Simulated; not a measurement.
# CO2: a point defect seen from the nuclei (Hf on a C site), part 3 of 4

How do the nuclei near a point defect see it? The defect is Hf on a C site in CO2 (cell charge 0), first unrelaxed. The cell is a supercell built from a computed entry of the Materials Project. Planned: a single point, then a relaxation, then a check of chi_scale with xc, then r2SCAN.

DFT, PBE, plane-wave PAW, default files, scalar-relativistic, as far as a step names no other. The steps go on from the part before.

**4. A check on settings: scf.initial_density.chi_scale = 0.0, hamiltonian.xc = lda**

Contents of input.yaml:

```yaml
crystal:
  lattice:
    - [-4.8917483997, -2.8242522554, 8.1036539934]
    - [4.8917483997, -2.8242522554, 8.1036539934]
    - [0.0, 5.6485045107, 8.1036539934]
  atoms:
    - { symbol: Hf, position: [0.0, 0.0, 0.0] }
    - { symbol: C, position: [0.5, 0.5, 0.5] }
    - { symbol: C, position: [0.25, 0.25, 0.25] }
    - { symbol: C, position: [0.75, 0.75, 0.75] }
    - { symbol: C, position: [0.12711746, 0.875, 0.62288254] }
    - { symbol: C, position: [0.62711746, 0.375, 0.12288254] }
    - { symbol: C, position: [0.875, 0.62288254, 0.12711746] }
    - { symbol: C, position: [0.375, 0.12288254, 0.62711746] }
    - { symbol: C, position: [0.62288254, 0.12711746, 0.875] }
    - { symbol: C, position: [0.12288254, 0.62711746, 0.375] }
    - { symbol: C, position: [0.87711746, 0.37288254, 0.625] }
    - { symbol: C, position: [0.37711746, 0.87288254, 0.125] }
    - { symbol: C, position: [0.37288254, 0.625, 0.87711746] }
    - { symbol: C, position: [0.87288254, 0.125, 0.37711746] }
    - { symbol: C, position: [0.625, 0.87711746, 0.37288254] }
    - { symbol: C, position: [0.125, 0.37711746, 0.87288254] }
    - { symbol: O, position: [0.452003835, 0.452003835, 0.452003835] }
    - { symbol: O, position: [0.952003835, 0.952003835, 0.952003835] }
    - { symbol: O, position: [0.202003835, 0.202003835, 0.202003835] }
    - { symbol: O, position: [0.702003835, 0.702003835, 0.702003835] }
    - { symbol: O, position: [0.047996165, 0.047996165, 0.047996165] }
    - { symbol: O, position: [0.547996165, 0.547996165, 0.547996165] }
    - { symbol: O, position: [0.297996165, 0.297996165, 0.297996165] }
    - { symbol: O, position: [0.797996165, 0.797996165, 0.797996165] }
    - { symbol: O, position: [0.082308455, 0.020571125, 0.577985835] }
    - { symbol: O, position: [0.582308455, 0.520571125, 0.077985835] }
    - { symbol: O, position: [0.020571125, 0.577985835, 0.082308455] }
    - { symbol: O, position: [0.520571125, 0.077985835, 0.582308455] }
    - { symbol: O, position: [0.577985835, 0.082308455, 0.020571125] }
    - { symbol: O, position: [0.077985835, 0.582308455, 0.520571125] }
    - { symbol: O, position: [0.332308455, 0.827985835, 0.270571125] }
    - { symbol: O, position: [0.832308455, 0.327985835, 0.770571125] }
    - { symbol: O, position: [0.827985835, 0.270571125, 0.332308455] }
    - { symbol: O, position: [0.327985835, 0.770571125, 0.832308455] }
    - { symbol: O, position: [0.270571125, 0.332308455, 0.827985835] }
    - { symbol: O, position: [0.770571125, 0.832308455, 0.327985835] }
    - { symbol: O, position: [0.417691545, 0.479428875, 0.922014165] }
    - { symbol: O, position: [0.917691545, 0.979428875, 0.422014165] }
    - { symbol: O, position: [0.479428875, 0.922014165, 0.417691545] }
    - { symbol: O, position: [0.979428875, 0.422014165, 0.917691545] }
    - { symbol: O, position: [0.922014165, 0.417691545, 0.479428875] }
    - { symbol: O, position: [0.422014165, 0.917691545, 0.979428875] }
    - { symbol: O, position: [0.167691545, 0.672014165, 0.229428875] }
    - { symbol: O, position: [0.667691545, 0.172014165, 0.729428875] }
    - { symbol: O, position: [0.672014165, 0.229428875, 0.167691545] }
    - { symbol: O, position: [0.172014165, 0.729428875, 0.667691545] }
    - { symbol: O, position: [0.229428875, 0.167691545, 0.672014165] }
    - { symbol: O, position: [0.729428875, 0.667691545, 0.172014165] }
kpoints:
  mp_grid: { grid: [3, 3, 3] }
scf:
  occupations: { method: fermi_dirac, width: 0.01 }
  initial_density: { chi_scale: 0.0 }
hamiltonian:
  xc: lda
  pseudopotentials: { kind: paw }
output:
  forces: true
  stress: true
  populations: true
  efg:
    quadrupole_moments_barn: { Hf: 3.365, O: -0.02558 }
    contact_densities: true
```

Started as:

```sh
$ dft run input.yaml --threads 1 --pin off --max-ram 3072MiB --backend cpu --events-out ev --progress --plain --runs-dir out
```

Output:

```text
Warning: RAYON_NUM_THREADS=1 ignored (pool sized by the plan → 1); use --threads N
Hf: output.efg is read without spin–orbit coupling, which moves field gradients at and beside such atoms by some per cent and up to a factor of two; PAW files take it under magnetization.noncollinear and magnetization.spin_orbit
Engine: dft, aarch64-unknown-linux-gnu
Pseudopotentials: kind: paw
Pseudopotential: Hf, paw, valence charge 26, recommended cutoff 420 eV (normal), Hf.paw
Pseudopotential: C, paw, valence charge 4, recommended cutoff 420 eV (normal), C.paw
Pseudopotential: O, paw, valence charge 6, recommended cutoff 420 eV (normal), O.paw
Functional definition: SPW92
  exchange = slater_x
  correlation = pw_c
Crystal: 48 atoms, lattice volume = 671.738 Å³
Basis set: ecut = 420 eV, 13161 PW (Γ)
Bands: 187, of which v1, the nominal top of the filled ones, is band 139 counted from 1 (138 counted from 0)
Symmetry: 6 space group operations
Space group: R-3 (ITA 148), of the structure as read, at distance tolerance 8.8e-5 Å
k-points: 6 of 27
Non-local potential: Hf, projectors of the file, l = 0: 3, l = 1: 2, l = 2: 2, l = 3: 3
Non-local potential: C, projectors of the file, l = 0: 2, l = 1: 2, l = 2: 1
Non-local potential: O, projectors of the file, l = 0: 2, l = 1: 2, l = 2: 1
PAW form: soft (Blöchl's): semilocal exchange-correlation on the pseudo side does not see the compensation charge
PAW frozen core: Hf, regenerated for the run's functional, and the local potential with it (the file was generated under x = pbe(κ = 0.804, μ = 0.2195149727645171), c = pbe(β = 0.06672455060314922))
PAW frozen core: C, regenerated for the run's functional, and the local potential with it (the file was generated under x = pbe(κ = 0.804, μ = 0.2195149727645171), c = pbe(β = 0.06672455060314922))
PAW frozen core: O, regenerated for the run's functional, and the local potential with it (the file was generated under x = pbe(κ = 0.804, μ = 0.2195149727645171), c = pbe(β = 0.06672455060314922))
PAW one-centre angular grid: Hf, 590 points (default); XC on 64 Gauss nodes
PAW one-centre angular grid: C, 110 points (default); XC on 64 Gauss nodes
PAW one-centre angular grid: O, 110 points (default); XC on 64 Gauss nodes
Initial density: superposition of atomic densities (chi_scale 0, normalization cell), built separately for each of the 10 bonded fragments (scf.initial_density.interfragment_charge_transfer: auto; true builds it for the cell as a whole; a typed value also counts as a typed key of the start: scf.initial_density.chi_scale says what that changes, if anything)
Initial wavefunctions: pseudopotential atomic-orbital guess
Functional: x = slater, c = lda
SCF iter   1: F=—  HF=-36843.658612 eV  |F-HF|=—  |Δ(HF+E_count)|=         —  Δρ=1.28e-1  dr2=8.56e1  ethr=3.10e-3  ⟨swp⟩=5.0  Hψ=4532  notcnv=0  defer=33
preconditioner: auto → LDOS  [metal: Δε(μ)=0.001 eV  Ē_g=13.111 eV  σ=0.010 eV  W_gap=0.03  n_scr=156 (ndim 8)  ℏωp=20.7 eV  f_vac=0.042  D(μ)=99.60/eV (n_scr^D=1536)  β→1.0]
SCF iter   2: F=—  HF=-36858.265634 eV  |F-HF|=—  |Δ(HF+E_count)|=    1.46e1  Δρ=1.78e-1  dr2=1.59e2  ethr=3.10e-3  ⟨swp⟩=4.0  Hψ=3687  notcnv=0  defer=250
SCF iter   3: F=—  HF=-36817.736382 eV  |F-HF|=—  |Δ(HF+E_count)|=    4.05e1  Δρ=3.26e-2  dr2=5.78e0  ethr=3.10e-3  ⟨swp⟩=4.0  Hψ=2794  notcnv=0  defer=250
SCF iter   4: F=—  HF=-36817.281047 eV  |F-HF|=—  |Δ(HF+E_count)|=   4.55e-1  Δρ=1.72e-2  dr2=3.68e0  ethr=2.08e-3  ⟨swp⟩=2.2  Hψ=2166  notcnv=0  defer=248
SCF iter   5: F=—  HF=-36817.008728 eV  |F-HF|=—  |Δ(HF+E_count)|=   2.72e-1  Δρ=1.28e-2  dr2=2.80e0  ethr=1.33e-3  ⟨swp⟩=3.2  Hψ=1406  notcnv=0  defer=248
SCF iter   6: F=—  HF=-36816.908558 eV  |F-HF|=—  |Δ(HF+E_count)|=   1.00e-1  Δρ=1.08e-2  dr2=2.37e0  ethr=1.01e-3  ⟨swp⟩=2.2  Hψ=1248  notcnv=0  defer=247
SCF iter   7: F=—  HF=-36816.837242 eV  |F-HF|=—  |Δ(HF+E_count)|=   7.13e-2  Δρ=1.02e-2  dr2=2.10e0  ethr=8.51e-4  ⟨swp⟩=2.0  Hψ=885  notcnv=0  defer=247
SCF iter   8: F=—  HF=-36816.774144 eV  |F-HF|=—  |Δ(HF+E_count)|=   6.31e-2  Δρ=9.78e-3  dr2=1.92e0  ethr=7.54e-4  ⟨swp⟩=2.7  Hψ=1436  notcnv=0  defer=247
SCF iter   9: F=—  HF=-36816.656799 eV  |F-HF|=—  |Δ(HF+E_count)|=   1.17e-1  Δρ=8.97e-3  dr2=1.54e0  ethr=6.92e-4  ⟨swp⟩=2.2  Hψ=1247  notcnv=0  defer=246
SCF iter  10: F=—  HF=-36816.466932 eV  |F-HF|=—  |Δ(HF+E_count)|=   1.90e-1  Δρ=7.09e-3  dr2=6.40e-1  ethr=5.53e-4  ⟨swp⟩=3.0  Hψ=1083  notcnv=0  defer=246
SCF iter  11: F=—  HF=-36816.422079 eV  |F-HF|=—  |Δ(HF+E_count)|=   4.49e-2  Δρ=3.59e-3  dr2=8.45e-2  ethr=2.30e-4  ⟨swp⟩=3.2  Hψ=1412  notcnv=0  defer=244
SCF iter  12: F=—  HF=-36816.463908 eV  |F-HF|=—  |Δ(HF+E_count)|=   4.18e-2  Δρ=5.41e-3  dr2=4.68e-1  ethr=3.04e-5  ⟨swp⟩=4.0  Hψ=1619  notcnv=0  defer=244  recentre
SCF iter  13: F=—  HF=-36816.440407 eV  |F-HF|=—  |Δ(HF+E_count)|=   2.35e-2  Δρ=3.70e-3  dr2=1.72e-1  ethr=3.04e-5  ⟨swp⟩=2.3  Hψ=1282  notcnv=0  defer=244
SCF iter  14: F=—  HF=-36816.444289 eV  |F-HF|=—  |Δ(HF+E_count)|=   3.88e-3  Δρ=4.03e-3  dr2=2.20e-1  ethr=3.04e-5  ⟨swp⟩=4.0  Hψ=952  notcnv=0  defer=244
SCF iter  15: F=—  HF=-36816.436682 eV  |F-HF|=—  |Δ(HF+E_count)|=   7.61e-3  Δρ=2.91e-3  dr2=1.21e-1  ethr=3.04e-5  ⟨swp⟩=4.7  Hψ=1557  notcnv=0  defer=244
SCF iter  16: F=—  HF=-36816.432428 eV  |F-HF|=—  |Δ(HF+E_count)|=   4.25e-3  Δρ=7.83e-4  dr2=5.74e-3  ethr=3.04e-5  ⟨swp⟩=4.3  Hψ=1035  notcnv=0  defer=244
SCF iter  17: F=—  HF=-36816.432870 eV  |F-HF|=—  |Δ(HF+E_count)|=   4.43e-4  Δρ=9.45e-4  dr2=1.63e-2  ethr=2.07e-6  ⟨swp⟩=2.5  Hψ=1814  notcnv=0  defer=244
SCF iter  18: F=—  HF=-36816.432458 eV  |F-HF|=—  |Δ(HF+E_count)|=   4.12e-4  Δρ=3.87e-4  dr2=2.26e-3  ethr=2.07e-6  ⟨swp⟩=2.7  Hψ=992  notcnv=0  defer=241
SCF iter  19: F=—  HF=-36816.432387 eV  |F-HF|=—  |Δ(HF+E_count)|=   7.18e-5  Δρ=3.08e-4  dr2=1.49e-3  ethr=8.14e-7  ⟨swp⟩=4.8  Hψ=1694  notcnv=0  defer=241
SCF iter  20: F=—  HF=-36816.432311 eV  |F-HF|=—  |Δ(HF+E_count)|=   7.52e-5  Δρ=2.10e-4  dr2=5.17e-4  ethr=5.37e-7  ⟨swp⟩=2.0  Hψ=1493  notcnv=0  defer=241
SCF iter  21: F=—  HF=-36816.432269 eV  |F-HF|=—  |Δ(HF+E_count)|=   4.21e-5  Δρ=1.41e-4  dr2=2.33e-4  ethr=1.86e-7  ⟨swp⟩=2.0  Hψ=1087  notcnv=0  defer=241
SCF iter  22: F=—  HF=-36816.432248 eV  |F-HF|=—  |Δ(HF+E_count)|=   2.17e-5  Δρ=9.00e-5  dr2=7.77e-5  ethr=8.40e-8  ⟨swp⟩=2.3  Hψ=1496  notcnv=0  defer=241
SCF iter  23: F=—  HF=-36816.432582 eV  |F-HF|=—  |Δ(HF+E_count)|=   3.35e-4  Δρ=4.35e-5  dr2=1.34e-5  ethr=2.79e-8  ⟨swp⟩=2.0  Hψ=1780  notcnv=0  defer=241
SCF iter  24: F=—  HF=-36816.432581 eV  |F-HF|=—  |Δ(HF+E_count)|=   1.15e-6  Δρ=2.13e-5  dr2=3.99e-6  ethr=4.83e-9  ⟨swp⟩=2.0  Hψ=1506  notcnv=0  defer=241
SCF iter  25: F=—  HF=-36816.432581 eV  |F-HF|=—  |Δ(HF+E_count)|=   7.70e-8  Δρ=1.61e-5  dr2=2.14e-6  ethr=1.44e-9  ⟨swp⟩=2.0  Hψ=1628  notcnv=0  defer=241
SCF iter  26: F=—  HF=-36816.432581 eV  |F-HF|=—  |Δ(HF+E_count)|=   1.21e-7  Δρ=1.06e-5  dr2=1.33e-6  ethr=7.70e-10  ⟨swp⟩=2.0  Hψ=1626  notcnv=0  defer=241
SCF iter  27: F=—  HF=-36816.432581 eV  |F-HF|=—  |Δ(HF+E_count)|=   8.61e-8  Δρ=6.46e-6  dr2=4.58e-7  ethr=4.79e-10  ⟨swp⟩=2.0  Hψ=1711  notcnv=0  defer=241
SCF iter  28: F=—  HF=-36816.432581 eV  |F-HF|=—  |Δ(HF+E_count)|=   4.15e-8  Δρ=4.82e-6  dr2=2.84e-7  ethr=1.65e-10  ⟨swp⟩=2.3  Hψ=1480  notcnv=0  defer=241
SCF iter  29: F=—  HF=-36816.432581 eV  |F-HF|=—  |Δ(HF+E_count)|=   9.47e-9  Δρ=3.85e-6  dr2=1.71e-7  ethr=1.02e-10  ⟨swp⟩=2.5  Hψ=1504  notcnv=0  defer=241
SCF iter  30: F=—  HF=-36816.432581 eV  |F-HF|=—  |Δ(HF+E_count)|=   1.27e-8  Δρ=3.52e-6  dr2=1.23e-7  ethr=6.15e-11  ⟨swp⟩=2.0  Hψ=1508  notcnv=0  defer=241
SCF iter  31: F=-36816.432581 eV  HF=-36816.432581 eV  |F-HF|=2.09e-8  |Δ(HF+E_count)|=   1.79e-8  Δρ=2.19e-6  dr2=4.06e-8  ethr=3.60e-11  ⟨swp⟩=14.8  Hψ=7390  notcnv=0
SCF 1 converged in 31 iterations: F = -36816.432581 eV  dr2 = 4.06e-8
SCF converged after 31 iterations
Free energy (F): -36816.432581 eV
Harris-Foulkes:  -36816.432581 eV  (|F-HF|=2.09e-8)
Internal energy: -36816.407015 eV  (E = F + TS)
E sigma→0 (E₀):  -36816.419798 eV
Entropy (-TS):   -0.025566 eV (-0.533 meV/atom)
Fermi energy:    5.169955 eV
--- Per-component energies (eV) ---
[... 15 lines left out ...]
--- Forces (eV/Å), atoms counted from 1 ---
  atom   1  Hf    -0.00000000     0.00000000     0.00000000
  atom   2  C      0.00000000     0.00000000     0.00000000
  atom   3  C      0.00000000    -0.00000000     0.05796274
  atom   4  C     -0.00000000     0.00000000    -0.05796274
  atom   5  C     -0.15625362    -0.03969834    -0.12171732
  atom   6  C      0.59900305     0.05594125     0.23171982
[... 42 lines left out ...]
  max |Σ_I F_I| component: 7.38e-15 eV/Å
--- Stress (GPa, compression-positive) ---
       -2.211338       0.000000      -0.000000
       -0.000000      -2.211338      -0.000000
       -0.000000      -0.000000      69.229469
  P = ⅓ Tr σ = 21.6023 GPa (216.023 kbar)
--- PAW observables at the nuclei: V_zz in 10²¹ V/m², potentials from the cell's mean, atoms counted from 1 ---
  atom   1  Hf V_zz =  +374.302887   η = 0.0000   by run symmetry: allowed   C_q = +30455.2809 MHz
            electrostatic potential = -14167.412663 V   contact ρ = 7500163.016400 e/Å³
  atom   2  C  V_zz =    -2.938210   η = 0.0000   by run symmetry: allowed
            electrostatic potential = -405.646964 V   contact ρ = 852.496679 e/Å³
  atom   3  C  V_zz =    -2.943830   η = 0.0000   by run symmetry: allowed
            electrostatic potential = -405.589519 V   contact ρ = 852.487505 e/Å³
  atom   4  C  V_zz =    -2.943830   η = 0.0000   by run symmetry: allowed
            electrostatic potential = -405.589519 V   contact ρ = 852.487505 e/Å³
  atom   5  C  V_zz =    -2.937369   η = 0.0013   by run symmetry: allowed
            electrostatic potential = -405.438465 V   contact ρ = 852.505693 e/Å³
  atom   6  C  V_zz =    -2.848150   η = 0.1069   by run symmetry: allowed
            electrostatic potential = -405.475412 V   contact ρ = 852.461287 e/Å³
  atom   7  C  V_zz =    -2.937369   η = 0.0013   by run symmetry: allowed
            electrostatic potential = -405.438465 V   contact ρ = 852.505693 e/Å³
  atom   8  C  V_zz =    -2.848150   η = 0.1069   by run symmetry: allowed
            electrostatic potential = -405.475412 V   contact ρ = 852.461287 e/Å³
  atom   9  C  V_zz =    -2.937369   η = 0.0013   by run symmetry: allowed
            electrostatic potential = -405.438465 V   contact ρ = 852.505693 e/Å³
  atom  10  C  V_zz =    -2.848150   η = 0.1069   by run symmetry: allowed
            electrostatic potential = -405.475412 V   contact ρ = 852.461287 e/Å³
  atom  11  C  V_zz =    -2.848150   η = 0.1069   by run symmetry: allowed
            electrostatic potential = -405.475412 V   contact ρ = 852.461287 e/Å³
  atom  12  C  V_zz =    -2.937369   η = 0.0013   by run symmetry: allowed
            electrostatic potential = -405.438465 V   contact ρ = 852.505693 e/Å³
  atom  13  C  V_zz =    -2.848150   η = 0.1069   by run symmetry: allowed
            electrostatic potential = -405.475412 V   contact ρ = 852.461287 e/Å³
  atom  14  C  V_zz =    -2.937369   η = 0.0013   by run symmetry: allowed
            electrostatic potential = -405.438465 V   contact ρ = 852.505693 e/Å³
  atom  15  C  V_zz =    -2.848150   η = 0.1069   by run symmetry: allowed
            electrostatic potential = -405.475412 V   contact ρ = 852.461287 e/Å³
  atom  16  C  V_zz =    -2.937369   η = 0.0013   by run symmetry: allowed
            electrostatic potential = -405.438465 V   contact ρ = 852.505693 e/Å³
  atom  17  O  V_zz =    +6.557703   η = 0.0000   by run symmetry: allowed   C_q = -4.0561 MHz
            electrostatic potential = -614.589738 V   contact ρ = 2127.037329 e/Å³
  atom  18  O  V_zz =   +21.204105   η = 0.0000   by run symmetry: allowed   C_q = -13.1152 MHz
            electrostatic potential = -614.229827 V   contact ρ = 2128.215603 e/Å³
  atom  19  O  V_zz =    +6.623395   η = 0.0000   by run symmetry: allowed   C_q = -4.0967 MHz
            electrostatic potential = -614.525702 V   contact ρ = 2126.886427 e/Å³
  atom  20  O  V_zz =    +6.539574   η = 0.0000   by run symmetry: allowed   C_q = -4.0449 MHz
            electrostatic potential = -614.559696 V   contact ρ = 2127.120597 e/Å³
  atom  21  O  V_zz =   +21.204105   η = 0.0000   by run symmetry: allowed   C_q = -13.1152 MHz
            electrostatic potential = -614.229827 V   contact ρ = 2128.215603 e/Å³
  atom  22  O  V_zz =    +6.557703   η = 0.0000   by run symmetry: allowed   C_q = -4.0561 MHz
            electrostatic potential = -614.589738 V   contact ρ = 2127.037329 e/Å³
  atom  23  O  V_zz =    +6.539574   η = 0.0000   by run symmetry: allowed   C_q = -4.0449 MHz
            electrostatic potential = -614.559696 V   contact ρ = 2127.120597 e/Å³
  atom  24  O  V_zz =    +6.623395   η = 0.0000   by run symmetry: allowed   C_q = -4.0967 MHz
            electrostatic potential = -614.525702 V   contact ρ = 2126.886427 e/Å³
  atom  25  O  V_zz =    +6.511367   η = 0.0155   by run symmetry: allowed   C_q = -4.0274 MHz
            electrostatic potential = -614.362283 V   contact ρ = 2127.089107 e/Å³
  atom  26  O  V_zz =    +6.381416   η = 0.0369   by run symmetry: allowed   C_q = -3.9470 MHz
            electrostatic potential = -614.442170 V   contact ρ = 2127.181082 e/Å³
  atom  27  O  V_zz =    +6.511367   η = 0.0155   by run symmetry: allowed   C_q = -4.0274 MHz
            electrostatic potential = -614.362283 V   contact ρ = 2127.089107 e/Å³
  atom  28  O  V_zz =    +6.381416   η = 0.0369   by run symmetry: allowed   C_q = -3.9470 MHz
            electrostatic potential = -614.442170 V   contact ρ = 2127.181082 e/Å³
  atom  29  O  V_zz =    +6.511367   η = 0.0155   by run symmetry: allowed   C_q = -4.0274 MHz
            electrostatic potential = -614.362283 V   contact ρ = 2127.089107 e/Å³
  atom  30  O  V_zz =    +6.381416   η = 0.0369   by run symmetry: allowed   C_q = -3.9470 MHz
            electrostatic potential = -614.442170 V   contact ρ = 2127.181082 e/Å³
  atom  31  O  V_zz =    +6.469173   η = 0.0365   by run symmetry: allowed   C_q = -4.0013 MHz
            electrostatic potential = -614.386577 V   contact ρ = 2127.117638 e/Å³
  atom  32  O  V_zz =    +6.762753   η = 0.0847   by run symmetry: allowed   C_q = -4.1829 MHz
            electrostatic potential = -614.318308 V   contact ρ = 2127.129227 e/Å³
  atom  33  O  V_zz =    +6.469173   η = 0.0365   by run symmetry: allowed   C_q = -4.0013 MHz
            electrostatic potential = -614.386577 V   contact ρ = 2127.117638 e/Å³
  atom  34  O  V_zz =    +6.762753   η = 0.0847   by run symmetry: allowed   C_q = -4.1829 MHz
            electrostatic potential = -614.318308 V   contact ρ = 2127.129227 e/Å³
  atom  35  O  V_zz =    +6.469173   η = 0.0365   by run symmetry: allowed   C_q = -4.0013 MHz
            electrostatic potential = -614.386577 V   contact ρ = 2127.117638 e/Å³
  atom  36  O  V_zz =    +6.762753   η = 0.0847   by run symmetry: allowed   C_q = -4.1829 MHz
            electrostatic potential = -614.318308 V   contact ρ = 2127.129227 e/Å³
  atom  37  O  V_zz =    +6.381416   η = 0.0369   by run symmetry: allowed   C_q = -3.9470 MHz
            electrostatic potential = -614.442170 V   contact ρ = 2127.181082 e/Å³
  atom  38  O  V_zz =    +6.511367   η = 0.0155   by run symmetry: allowed   C_q = -4.0274 MHz
            electrostatic potential = -614.362283 V   contact ρ = 2127.089107 e/Å³
  atom  39  O  V_zz =    +6.381416   η = 0.0369   by run symmetry: allowed   C_q = -3.9470 MHz
            electrostatic potential = -614.442170 V   contact ρ = 2127.181082 e/Å³
  atom  40  O  V_zz =    +6.511367   η = 0.0155   by run symmetry: allowed   C_q = -4.0274 MHz
            electrostatic potential = -614.362283 V   contact ρ = 2127.089107 e/Å³
  atom  41  O  V_zz =    +6.381416   η = 0.0369   by run symmetry: allowed   C_q = -3.9470 MHz
            electrostatic potential = -614.442170 V   contact ρ = 2127.181082 e/Å³
  atom  42  O  V_zz =    +6.511367   η = 0.0155   by run symmetry: allowed   C_q = -4.0274 MHz
            electrostatic potential = -614.362283 V   contact ρ = 2127.089107 e/Å³
  atom  43  O  V_zz =    +6.762753   η = 0.0847   by run symmetry: allowed   C_q = -4.1829 MHz
            electrostatic potential = -614.318308 V   contact ρ = 2127.129227 e/Å³
  atom  44  O  V_zz =    +6.469173   η = 0.0365   by run symmetry: allowed   C_q = -4.0013 MHz
            electrostatic potential = -614.386577 V   contact ρ = 2127.117638 e/Å³
  atom  45  O  V_zz =    +6.762753   η = 0.0847   by run symmetry: allowed   C_q = -4.1829 MHz
            electrostatic potential = -614.318308 V   contact ρ = 2127.129227 e/Å³
  atom  46  O  V_zz =    +6.469173   η = 0.0365   by run symmetry: allowed   C_q = -4.0013 MHz
            electrostatic potential = -614.386577 V   contact ρ = 2127.117638 e/Å³
  atom  47  O  V_zz =    +6.762753   η = 0.0847   by run symmetry: allowed   C_q = -4.1829 MHz
            electrostatic potential = -614.318308 V   contact ρ = 2127.129227 e/Å³
  atom  48  O  V_zz =    +6.469173   η = 0.0365   by run symmetry: allowed   C_q = -4.0013 MHz
            electrostatic potential = -614.386577 V   contact ρ = 2127.117638 e/Å³
--- Band table (eV; the first three rows and the last of 6) ---
[... 4 lines left out ...]
--- Löwdin populations: 48 sites ---
  site symbol       q [e]
[... 48 lines left out ...]
  spilling = 0.013917 (of n_electrons = 278.000000)
```

Wall time 4.3 min (1 thread of Arm Neoverse V1, shared host); peak memory 1.3 GiB.

State: no gap over 0.1 eV on the mesh, largest force 128.207 eV/Å, pressure 21.6 GPa.

What changed since step 2 (V_zz in 10²¹ V/m²):

```tsv
site	atoms	V_zz, PBE	V_zz, new settings	η, PBE	η, new settings
Hf	1	377.4	374.3	0.00	0.00
O18	18, 21	21.6	21.2	0.00	0.00
O32	32, 34, 36, …	7.32	6.76	0.08	0.08
O25	25, 27, 29, …	7.09	6.51	0.01	0.02
C6	6, 8, 10, …	-2.79	-2.85	0.13	0.11
C5	5, 7, 9, …	-2.90	-2.94	0.00	0.00
O31	31, 33, 35, …	7.05	6.47	0.03	0.04
O26	26, 28, 30, …	6.99	6.38	0.04	0.04
O19	19, 24	7.21	6.62	0.00	0.00
O20	20, 23	7.13	6.54	0.00	0.00
C3	3, 4	-2.91	-2.94	0.00	0.00
O17	17, 22	7.14	6.56	0.00	0.00
C2	2	-2.90	-2.94	0.00	0.00
```

The sizes of the gradients above 0.15 moved by 8 % in the median, 9 % at the site that moves most (small gradients counted from 0.15; O26, 6.99 to 6.38).

(Continued in part 4 of 4.)
